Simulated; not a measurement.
# H4CN2O: from the listed structure to its properties, part 3 of 3

This session takes H4CN2O and sets out to relax cell and atoms and see whether it has a gap, which orbitals make up the states near it and how charge is shared.

DFT r2SCAN+D3(BJ), scalar-relativistic, plane waves, PAW. The steps go on from the part before.

**4. Static run: bands, density of states and charges**

Contents of input.yaml:

```yaml
crystal:
  lattice:
    - [5.4832716849, 0.0, 0.0]
    - [0.0, 5.4832716849, 0.0]
    - [0.0, 0.0, 4.6582777767]
  atoms:
    - { symbol: H, position: [0.2619609645, 0.7619609645, 0.2794558543] }
    - { symbol: H, position: [0.7619609645, 0.7380390355, 0.7205441457] }
    - { symbol: H, position: [0.7380390355, 0.2380390355, 0.2794558543] }
    - { symbol: H, position: [0.2380390355, 0.2619609645, 0.7205441457] }
    - { symbol: H, position: [0.1463552379, 0.6463552379, 0.9566646221] }
    - { symbol: H, position: [0.6463552379, 0.8536447621, 0.0433353779] }
    - { symbol: H, position: [0.8536447621, 0.3536447621, 0.9566646221] }
    - { symbol: H, position: [0.3536447621, 0.1463552379, 0.0433353779] }
    - { symbol: C, position: [0.0, 0.5, 0.3229581268] }
    - { symbol: C, position: [0.5, 0.0, 0.6770418732] }
    - { symbol: "N", position: [0.1479064604, 0.6479064604, 0.1736223937] }
    - { symbol: "N", position: [0.6479064604, 0.8520935396, 0.8263776063] }
    - { symbol: "N", position: [0.8520935396, 0.3520935396, 0.1736223937] }
    - { symbol: "N", position: [0.3520935396, 0.1479064604, 0.8263776063] }
    - { symbol: O, position: [0.0, 0.5, 0.594160407] }
    - { symbol: O, position: [0.5, 0.0, 0.405839593] }
basis:
  ecutwfc: 500
kpoints:
  mp_grid: { grid: [4, 4, 6] }
  band_path:
    path:
      - [[0.0, 0.0, 0.0], [0.0, 0.5, 0.0], [0.5, 0.5, 0.0], [0.0, 0.0, 0.0], [0.0, 0.0, 0.5], [0.0, 0.5, 0.5], [0.5, 0.5, 0.5], [0.0, 0.0, 0.5]]
      - [[0.0, 0.5, 0.0], [0.0, 0.5, 0.5]]
      - [[0.5, 0.5, 0.0], [0.5, 0.5, 0.5]]
    npoints: 10
hamiltonian:
  xc: r2scan
  dispersion: d3bj
scf:
  occupations: { method: gaussian, width: 0.02 }
  n_extra_bands: 40
output:
  forces: true
  stress: true
  eigenvalues: true
  populations: true
  dos: { projected: true, de: 0.02, nscf_kmesh: { grid: [6, 6, 9] } }
  bader: false
  write_density: true
  write_potential: true
  elf: true
  volumetric_format: npy
```

Command:

```
> dft run input.yaml --threads 8 --pin off --max-ram 22528MiB --backend cpu --events-out ev --progress --plain --runs-dir out
```

The log of the run:

```text
Warning: the engine holds no damping parameters fitted to this dispersion correction and functional, so the run takes those fitted to r2scan beside the three-body term, which d3bj leaves out (hamiltonian.dispersion, under Limitations)
Warning: RAYON_NUM_THREADS=8 ignored (pool sized by the plan → 8); use --threads N
scf.n_extra_bands = 40 over 24 filled bands (N_el = 48.0): the run solves 64 bands
Engine: dft, x86_64-unknown-linux-gnu
Pseudopotentials: kind: paw
Pseudopotential: H, paw, valence charge 1, recommended cutoff 500 eV (meta_gga), H.paw
Pseudopotential: C, paw, valence charge 4, recommended cutoff 500 eV (meta_gga), C.paw
Pseudopotential: N, paw, valence charge 5, recommended cutoff 500 eV (meta_gga), N.paw
Pseudopotential: O, paw, valence charge 6, recommended cutoff 500 eV (meta_gga), O.paw
Functional definition: r2SCAN
  parameter k0 = 0.174
  parameter k1 = 0.065
  parameter a1 = 4.9479
  exchange = r2scan_x(k0 = k0, k1 = k1, a1 = a1)
  correlation = r2scan_c
Crystal: 16 atoms, lattice volume = 140.057 Å³
Basis set: ecut = 500 eV, 3561 PW (Γ), exchange–correlation on 160×160×144 points (64 copies of the dense FFT grid, shifted against one another)
Bands: 64, of which v1, the nominal top of the filled ones, is band 24 counted from 1 (23 counted from 0)
Symmetry: 8 space group operations
Space group: P-421m (ITA 113), of the structure as read, at distance tolerance 5.2e-5 Å
k-points: 24 of 96 (time reversal used)
Non-local potential: H, projectors of the file, l = 0: 2, l = 1: 1
Non-local potential: C, projectors of the file, l = 0: 2, l = 1: 2, l = 2: 1
Non-local potential: N, projectors of the file, l = 0: 2, l = 1: 2, l = 2: 1
Non-local potential: O, projectors of the file, l = 0: 2, l = 1: 2, l = 2: 1
PAW form: soft (Blöchl's): semilocal exchange-correlation on the pseudo side does not see the compensation charge
PAW frozen core: C, regenerated for the run's functional (the file was generated under x = pbe(κ = 0.804, μ = 0.2195149727645171), c = pbe(β = 0.06672455060314922))
PAW frozen core: N, regenerated for the run's functional (the file was generated under x = pbe(κ = 0.804, μ = 0.2195149727645171), c = pbe(β = 0.06672455060314922))
PAW frozen core: O, regenerated for the run's functional (the file was generated under x = pbe(κ = 0.804, μ = 0.2195149727645171), c = pbe(β = 0.06672455060314922))
PAW one-centre angular grid: H, 302 points (default); XC on 160 Gauss nodes
PAW one-centre angular grid: C, 302 points (default); XC on 239 of its mesh's 2573 points in the sphere
PAW one-centre angular grid: N, 302 points (default); XC on 160 Gauss nodes
PAW one-centre angular grid: O, 302 points (default); XC on 160 Gauss nodes
Initial density: superposition of atomic densities (neutral atoms: chi_scale 0, normalization atom), corrected by the library's trained network
Initial wavefunctions: pseudopotential atomic-orbital guess
Functional: x = r2scan, c = r2scan; τ floored in thin density (d = 2e-4 eV/Å³)
SCF iter   1: F=—  HF=-3311.531747 eV  |F-HF|=—  |Δ(HF+E_count)|=         —  Δρ=9.57e-3  dr2=1.11e-1  dr2_τ=1.53e0  ethr=1.77e-3  ⟨swp⟩=6.1  Hψ=7692  notcnv=0  defer=284
preconditioner: auto → Resta (q_TF=auto, 2.282 Å⁻¹)  ε∞=1.8  [insulator: Δε(μ)=5.520 eV  Ē_g=24.022 eV  σ=0.020 eV  W_gap=1.00  n_scr=26 (ndim 8)  ℏωp=21.7 eV  f_vac=0.175  D(μ)=0.00/eV (n_scr^D=0)  ε∞_Penn≈1.8]
SCF iter   2: F=—  HF=-3311.352287 eV  |F-HF|=—  |Δ(HF+E_count)|=   1.79e-1  Δρ=4.78e-3  dr2=1.08e-2  dr2_τ=4.71e-3  ethr=2.32e-4  ⟨swp⟩=2.2  Hψ=2485  notcnv=0  defer=831
SCF iter   3: F=—  HF=-3311.345728 eV  |F-HF|=—  |Δ(HF+E_count)|=   6.56e-3  Δρ=2.00e-3  dr2=2.40e-3  dr2_τ=2.83e-4  ethr=2.26e-5  ⟨swp⟩=2.2  Hψ=1407  notcnv=0  defer=831
SCF iter   4: F=—  HF=-3311.346067 eV  |F-HF|=—  |Δ(HF+E_count)|=   3.39e-4  Δρ=4.71e-4  dr2=1.77e-4  dr2_τ=4.30e-5  ethr=5.00e-6  ⟨swp⟩=3.0  Hψ=1396  notcnv=0  defer=831
SCF iter   5: F=—  HF=-3311.346077 eV  |F-HF|=—  |Δ(HF+E_count)|=   9.43e-6  Δρ=9.79e-5  dr2=6.87e-6  dr2_τ=1.68e-6  ethr=3.68e-7  ⟨swp⟩=2.8  Hψ=1536  notcnv=0  defer=831
SCF iter   6: F=—  HF=-3311.346081 eV  |F-HF|=—  |Δ(HF+E_count)|=   3.96e-6  Δρ=3.24e-5  dr2=1.03e-6  dr2_τ=2.01e-7  ethr=1.43e-8  ⟨swp⟩=2.0  Hψ=1241  notcnv=0  defer=831
SCF iter   7: F=-3311.346082 eV  HF=-3311.346082 eV  |F-HF|=5.75e-8  |Δ(HF+E_count)|=   9.34e-7  Δρ=6.17e-6  dr2=4.01e-8  dr2_τ=3.46e-9  ethr=2.08e-10  ⟨swp⟩=16.2  Hψ=13007  notcnv=0
SCF 1 converged in 7 iterations: F = -3311.346082 eV  dr2 = 4.01e-8
NSCF: frozen V_eff on 93 k-points
NSCF: frozen V_eff on 50 k-points
SCF converged after 7 iterations
Free energy (F): -3311.346082 eV
Harris-Foulkes:  -3311.346082 eV  (|F-HF|=5.75e-8)
Internal energy: -3311.346082 eV  (E = F + TS)
E sigma→0 (E₀):  -3311.346082 eV
Fermi energy:    2.888779 eV
--- Per-component energies (eV) ---
  E_band       = -395.334458
  E_kinetic    = 1179.669520
  E_local      = -3196.310086  (includes V_loc(G=0)·N_el)
  E_nonlocal   = 344.658577
  E_hartree    = 1092.513399
  E_xc         = -547.192465
  E_vxc        = -780.591441  (∫ρ·V_xc dr)
  E_paw        = -1046.150015  (= ΣΔE_a)
  E_vpaw       = -177.413611  (= ΣTr[D̂ρ^β])
  E_aug_tail   = -0.001574  (compensation charges beyond the density's cutoff)
  E_vtau       = 49.627093  (kinetic-family band-sum trace: ∫τ·v_τ [+ j·A + Jᵃ·Aᵃ] dr)
  E_ewald      = -1137.809681
  E_disp       = -0.492070  (pairwise vdW)
  E_core_change = -0.231688  (= ΣΔE_core)
  E_smearing   = -0.000000  (= −TS)
  E_closure    = 0.000000  (closes the sum)
  Σ components = -3311.346082   (vs F -3311.346082, Δ=0.00e0)
--- Forces (eV/Å), atoms counted from 1 ---
  atom   1  H     -0.00006196    -0.00006196     0.00026816
  atom   2  H     -0.00006196     0.00006196    -0.00026816
  atom   3  H      0.00006196     0.00006196     0.00026816
  atom   4  H      0.00006196    -0.00006196    -0.00026816
  atom   5  H     -0.00008831    -0.00008831    -0.00096070
  atom   6  H     -0.00008831     0.00008831     0.00096070
  atom   7  H      0.00008831     0.00008831    -0.00096070
  atom   8  H      0.00008831    -0.00008831     0.00096070
  atom   9  C     -0.00000000     0.00000000     0.00004235
  atom  10  C      0.00000000    -0.00000000    -0.00004235
  atom  11  N     -0.00046290    -0.00046290     0.00066356
  atom  12  N     -0.00046290     0.00046290    -0.00066356
  atom  13  N      0.00046290     0.00046290     0.00066356
  atom  14  N      0.00046290    -0.00046290    -0.00066356
  atom  15  O      0.00000000     0.00000000     0.00008586
  atom  16  O      0.00000000    -0.00000000    -0.00008586
  max |Σ_I F_I| component: 6.07e-18 eV/Å
--- Stress (GPa, compression-positive) ---
       -0.005442       0.000000       0.000000
        0.000000      -0.005442      -0.000000
        0.000000      -0.000000       0.004957
  P = ⅓ Tr σ = -0.0020 GPa (-0.020 kbar)
--- Band table (eV; the first three rows and the last of 24) ---
  k-point 0: bands = ["-21.5846", "-21.3646", "-17.8656", "-17.8252", "-16.7361", "-16.7361", "-10.2499", "-9.5141", "-8.6797", "-7.6769", "-7.6769", "-7.6446", "-6.2048", "-6.2048", "-4.5356", "-4.5356", "-4.2381", "-3.7366", "-1.1824", "-1.1824", "-1.1293", "-0.6148", "-0.6148", "0.0735", "5.7041", "6.5849", "6.5849", "8.6169", "9.7735", "10.4346", "10.4589", "10.4589", "11.4636", "11.6871", "12.0927", "12.4824", "13.3446", "13.3446", "13.3958", "13.6141", "13.6141", "13.8669", "14.3602", "14.8203", "16.4149", "16.4149", "17.7587", "17.9084", "17.9084", "18.6429", "18.6429", "19.1858", "19.9076", "20.7590", "20.7590", "20.7717", "20.7928", "21.2760", "21.8802", "22.9172", "22.9172", "23.7154", "23.7154", "24.1031"]
  k-point 1: bands = ["-21.5519", "-21.3453", "-18.0392", "-17.7998", "-16.7287", "-16.7287", "-10.1308", "-9.4732", "-8.4474", "-7.7586", "-7.7586", "-7.5322", "-6.1845", "-6.1845", "-4.5375", "-4.5375", "-4.5172", "-4.0490", "-1.0823", "-1.0623", "-1.0623", "-0.6222", "-0.6222", "0.0293", "5.9708", "6.6817", "6.6817", "8.7882", "9.7111", "9.9751", "10.3559", "10.3559", "10.5665", "11.7701", "12.4702", "12.5218", "12.9929", "12.9929", "13.2555", "13.8409", "13.8409", "14.4971", "14.6845", "15.8544", "16.3988", "16.3988", "17.4356", "17.4356", "17.5066", "19.0885", "19.0885", "19.2741", "19.8477", "19.9555", "20.7060", "20.7060", "20.7813", "21.0580", "21.8905", "22.9433", "22.9433", "23.7918", "24.4122", "24.4122"]
  k-point 2: bands = ["-21.4814", "-21.3069", "-18.2691", "-17.8650", "-16.7137", "-16.7137", "-9.8876", "-9.4355", "-7.9165", "-7.9165", "-7.8089", "-7.2167", "-6.1267", "-6.1267", "-5.1599", "-4.7975", "-4.5689", "-4.5689", "-0.9735", "-0.8910", "-0.8910", "-0.5510", "-0.5510", "-0.0742", "6.5647", "6.8696", "6.8696", "8.4722", "9.5684", "9.5727", "10.1967", "10.1967", "10.3697", "11.7600", "11.9556", "12.4970", "12.4970", "12.8462", "13.7473", "13.7473", "13.9859", "14.3722", "15.6007", "16.6233", "16.6233", "17.2296", "17.6811", "17.6811", "18.1880", "18.2887", "18.7124", "18.7124", "19.1605", "19.9234", "20.7692", "20.7692", "20.8068", "20.8953", "22.8057", "23.1215", "23.1215", "23.3432", "23.8802", "24.5228"]
  k-point 23: bands = ["-21.3652", "-21.3652", "-18.1346", "-18.1346", "-16.7257", "-16.7257", "-9.5715", "-9.5715", "-8.0354", "-8.0354", "-7.1507", "-7.1507", "-6.1323", "-6.1323", "-5.4199", "-5.4199", "-4.6027", "-4.6027", "-0.9461", "-0.9461", "-0.4988", "-0.4988", "-0.1825", "-0.1825", "6.7652", "6.7652", "8.8508", "8.8508", "9.0098", "9.0098", "9.8189", "9.8189", "10.1359", "10.1359", "12.5879", "12.5879", "12.7955", "12.7955", "14.0034", "14.0034", "14.3688", "14.3688", "14.6641", "14.6641", "14.8289", "14.8289", "17.5179", "17.5179", "19.1667", "19.1667", "19.7904", "19.7904", "20.1792", "20.1792", "20.2781", "20.2781", "21.7736", "21.7736", "22.0447", "22.0447", "24.2442", "24.2442", "24.8877", "24.8877"]
--- Löwdin populations: 16 sites ---
  site symbol       q [e]
     0      H      0.6716
     1      H      0.6716
     2      H      0.6716
     3      H      0.6716
     4      H      0.6743
     5      H      0.6743
     6      H      0.6743
     7      H      0.6743
     8      C      3.4306
     9      C      3.4306
    10      N      5.5000
    11      N      5.5000
    12      N      5.5000
    13      N      5.5000
    14      O      6.5777
    15      O      6.5777
  spilling = 0.012495 (of n_electrons = 48.000000)
```

Run time: 21 s. Hardware: 8 threads of Intel Xeon Platinum 8259CL at 2.50GHz (Skylake/Cascade Lake), shared host; peak memory 1.4 GiB.

By site:

| atom | Löwdin electrons |
| --- | --- |
| H1 | 0.67 |
| H2 | 0.67 |
| H3 | 0.67 |
| H4 | 0.67 |
| H5 | 0.67 |
| H6 | 0.67 |
| H7 | 0.67 |
| H8 | 0.67 |
| C9 | 3.43 |
| C10 | 3.43 |
| N11 | 5.50 |
| N12 | 5.50 |
| N13 | 5.50 |
| N14 | 5.50 |
| O15 | 6.58 |
| O16 | 6.58 |

The Löwdin counts miss 0.60 of the 48 electrons, which the atomic orbitals do not span, so they are no charges.

From bands.tsv, the levels nearest the gap at the path's corners, in eV from the valence-band top:

```
point  band 21  band 22  band 23  band 24  band 25  band 26  band 27  band 28
    Γ    -1.20    -0.69    -0.69     0.00     5.63     6.51     6.51     8.54
    X    -0.83    -0.83    -0.36    -0.36     6.24     6.24     7.34     7.34
    M    -0.74    -0.74    -0.28    -0.28     6.12     6.12     7.78     7.78
    Γ    -1.20    -0.69    -0.69     0.00     5.63     6.51     6.51     8.54
    Z    -0.94    -0.52    -0.52    -0.21     6.89     6.89     6.89     7.96
    R    -0.63    -0.63    -0.31    -0.31     6.74     6.74     7.96     7.96
    A    -0.57    -0.57    -0.26    -0.26     6.69     6.69     8.78     8.78
    Z    -0.94    -0.52    -0.52    -0.21     6.89     6.89     6.89     7.96
    X    -0.83    -0.83    -0.36    -0.36     6.24     6.24     7.34     7.34
    R    -0.63    -0.63    -0.31    -0.31     6.74     6.74     7.96     7.96
    M    -0.74    -0.74    -0.28    -0.28     6.12     6.12     7.78     7.78
    A    -0.57    -0.57    -0.26    -0.26     6.69     6.69     8.78     8.78
```

Highest filled and lowest empty level along the path:

```
distance (1/Å)  highest filled (eV)  lowest empty (eV)
          0.00                 0.00               5.63
          0.23                -0.04               5.86
          0.46                -0.22               6.18
          0.69                -0.35               6.23
          0.92                -0.31               6.16
          1.15                -0.28               6.12
          1.47                -0.16               6.06
          1.79                -0.02               5.74
          2.09                -0.02               5.73
          2.36                -0.13               6.37
          2.63                -0.21               6.89
          2.86                -0.20               6.80
          3.09                -0.24               6.73
          3.32                -0.31               6.73
          3.55                -0.28               6.71
          3.78                -0.26               6.69
          4.10                -0.20               6.69
          4.42                -0.20               6.80
          4.65                -0.36               6.26
          4.92                -0.35               6.48
          5.19                -0.32               6.73
          5.40                -0.28               6.17
          5.67                -0.26               6.47
          5.94                -0.26               6.69
```

Counts of states by energy window (eV from the valence-band top), total and by projection:

```csv
from,to,total,H 1s,C 2p,N 2p,O 2p
-7,-6,3.04,0.74,0.31,1.53,0.38
-6,-5,2.66,0.36,0.38,0.96,0.76
-5,-4,6.08,0.30,1.54,2.08,1.82
-4,-3,0.22,0.01,0.02,0.06,0.10
-3,-2,0.00,0.00,0.00,0.00,0.00
-2,-1,4.02,0.08,0.02,1.22,2.56
-1,0,7.97,0.03,0.01,4.70,3.11
0,1,0.01,0.00,0.00,0.01,0.00
1,2,0.00,0.00,0.00,0.00,0.00
2,3,0.00,0.00,0.00,0.00,0.00
3,4,0.00,0.00,0.00,0.00,0.00
4,5,0.00,0.00,0.00,0.00,0.00
5,6,0.13,0.05,0.01,0.01,0.00
6,7,4.44,0.40,1.84,1.02,0.46
7,8,1.60,0.55,0.15,0.13,0.04
8,9,2.14,0.71,0.10,0.15,0.04
9,10,4.29,1.38,0.22,0.28,0.08
```

Below -7 eV lie 24 or so more states.

Density in a lattice plane of the grid's cell (edges 5.48 and 4.66 Å, at 0.000 of the third edge), which holds C and O.

Ten even steps from '0' (0.00 e/Å³) to '9' (7.30 e/Å³):
```
000000000000000000000000
000000000000000000000000
000000001111111110000000
000000001122222110000000
000000000112221100000000
000000000012221000000000
000000000013331000000000
000000000124542100000000
000000000147974100000000
000000000148984100000000
000000000124542100000000
000000000001110000000000
000000000000000000000000
000000000000000000000000
000000000000000000000000
000000000000000000000000
```
Columns run along the first of these edges and rows up along the second, over one cell in 24 and 16 even steps from the bottom left corner. Atoms in the plane (fractional): C at (0.50, 0.68), O at (0.50, 0.41).

ELF in the same plane.

Ten even steps from '0' (0.00) to '9' (0.85):
```
000136777521012577763100
000368898752225789886300
001478999986468999987410
001367899995359999876310
000234567862026876543200
000001123554345532110000
000000012579997521000000
000000025788888752000000
000000257985358975200000
000000268997479986200000
000000147999999974100000
000000014789998741000000
000000000134443100000000
000000000000000000000000
000000233210001233200000
000013566420002466531000
```
Columns run along the first of these edges and rows up along the second, over one cell in 24 and 16 even steps from the bottom left corner. Atoms in the plane (fractional): C at (0.50, 0.68), O at (0.50, 0.41).

Both are smooth fields of the valence electrons: close to the nuclei they are not physical.

Maxima of ELF outside the ion cores: 1.00 at H; 0.91 on the C–N line, 0.6 Å from C; 0.89 in the shell around O, 0.6 Å from O.

**5. What came out**

What follows sums up all 3 parts. Changes of volume or cell count from the first structure of part 1.

```
            quantity                                                                      value
        relaxed cell  a = 5.483 Å, b = 5.483 Å, c = 4.658 Å, α = 90.00°, β = 90.00°, γ = 90.00°
space group (0.01 Å)                                                          P-42_1m (No. 113)
              volume                                                               8.75 Å³/atom
                 gap                                                5.63 eV, direct on the path
```

**Reading.** Relaxation lowered the volume by 3.9 %. That is more than thermal expansion of the reported cell explains. The gap is 5.63 eV, with the valence top at Γ and the conduction bottom at Γ on the path. Of the projected weight, the top eV of the valence band is N 2p (59 %) and O 2p (39 %), and the lowest eV of the conduction band C 2p (46 %) and N 2p (26 %).

The gaps are Kohn-Sham values of a semilocal functional, not quasiparticle or optical gaps. Such gaps usually fall short of the measured ones.
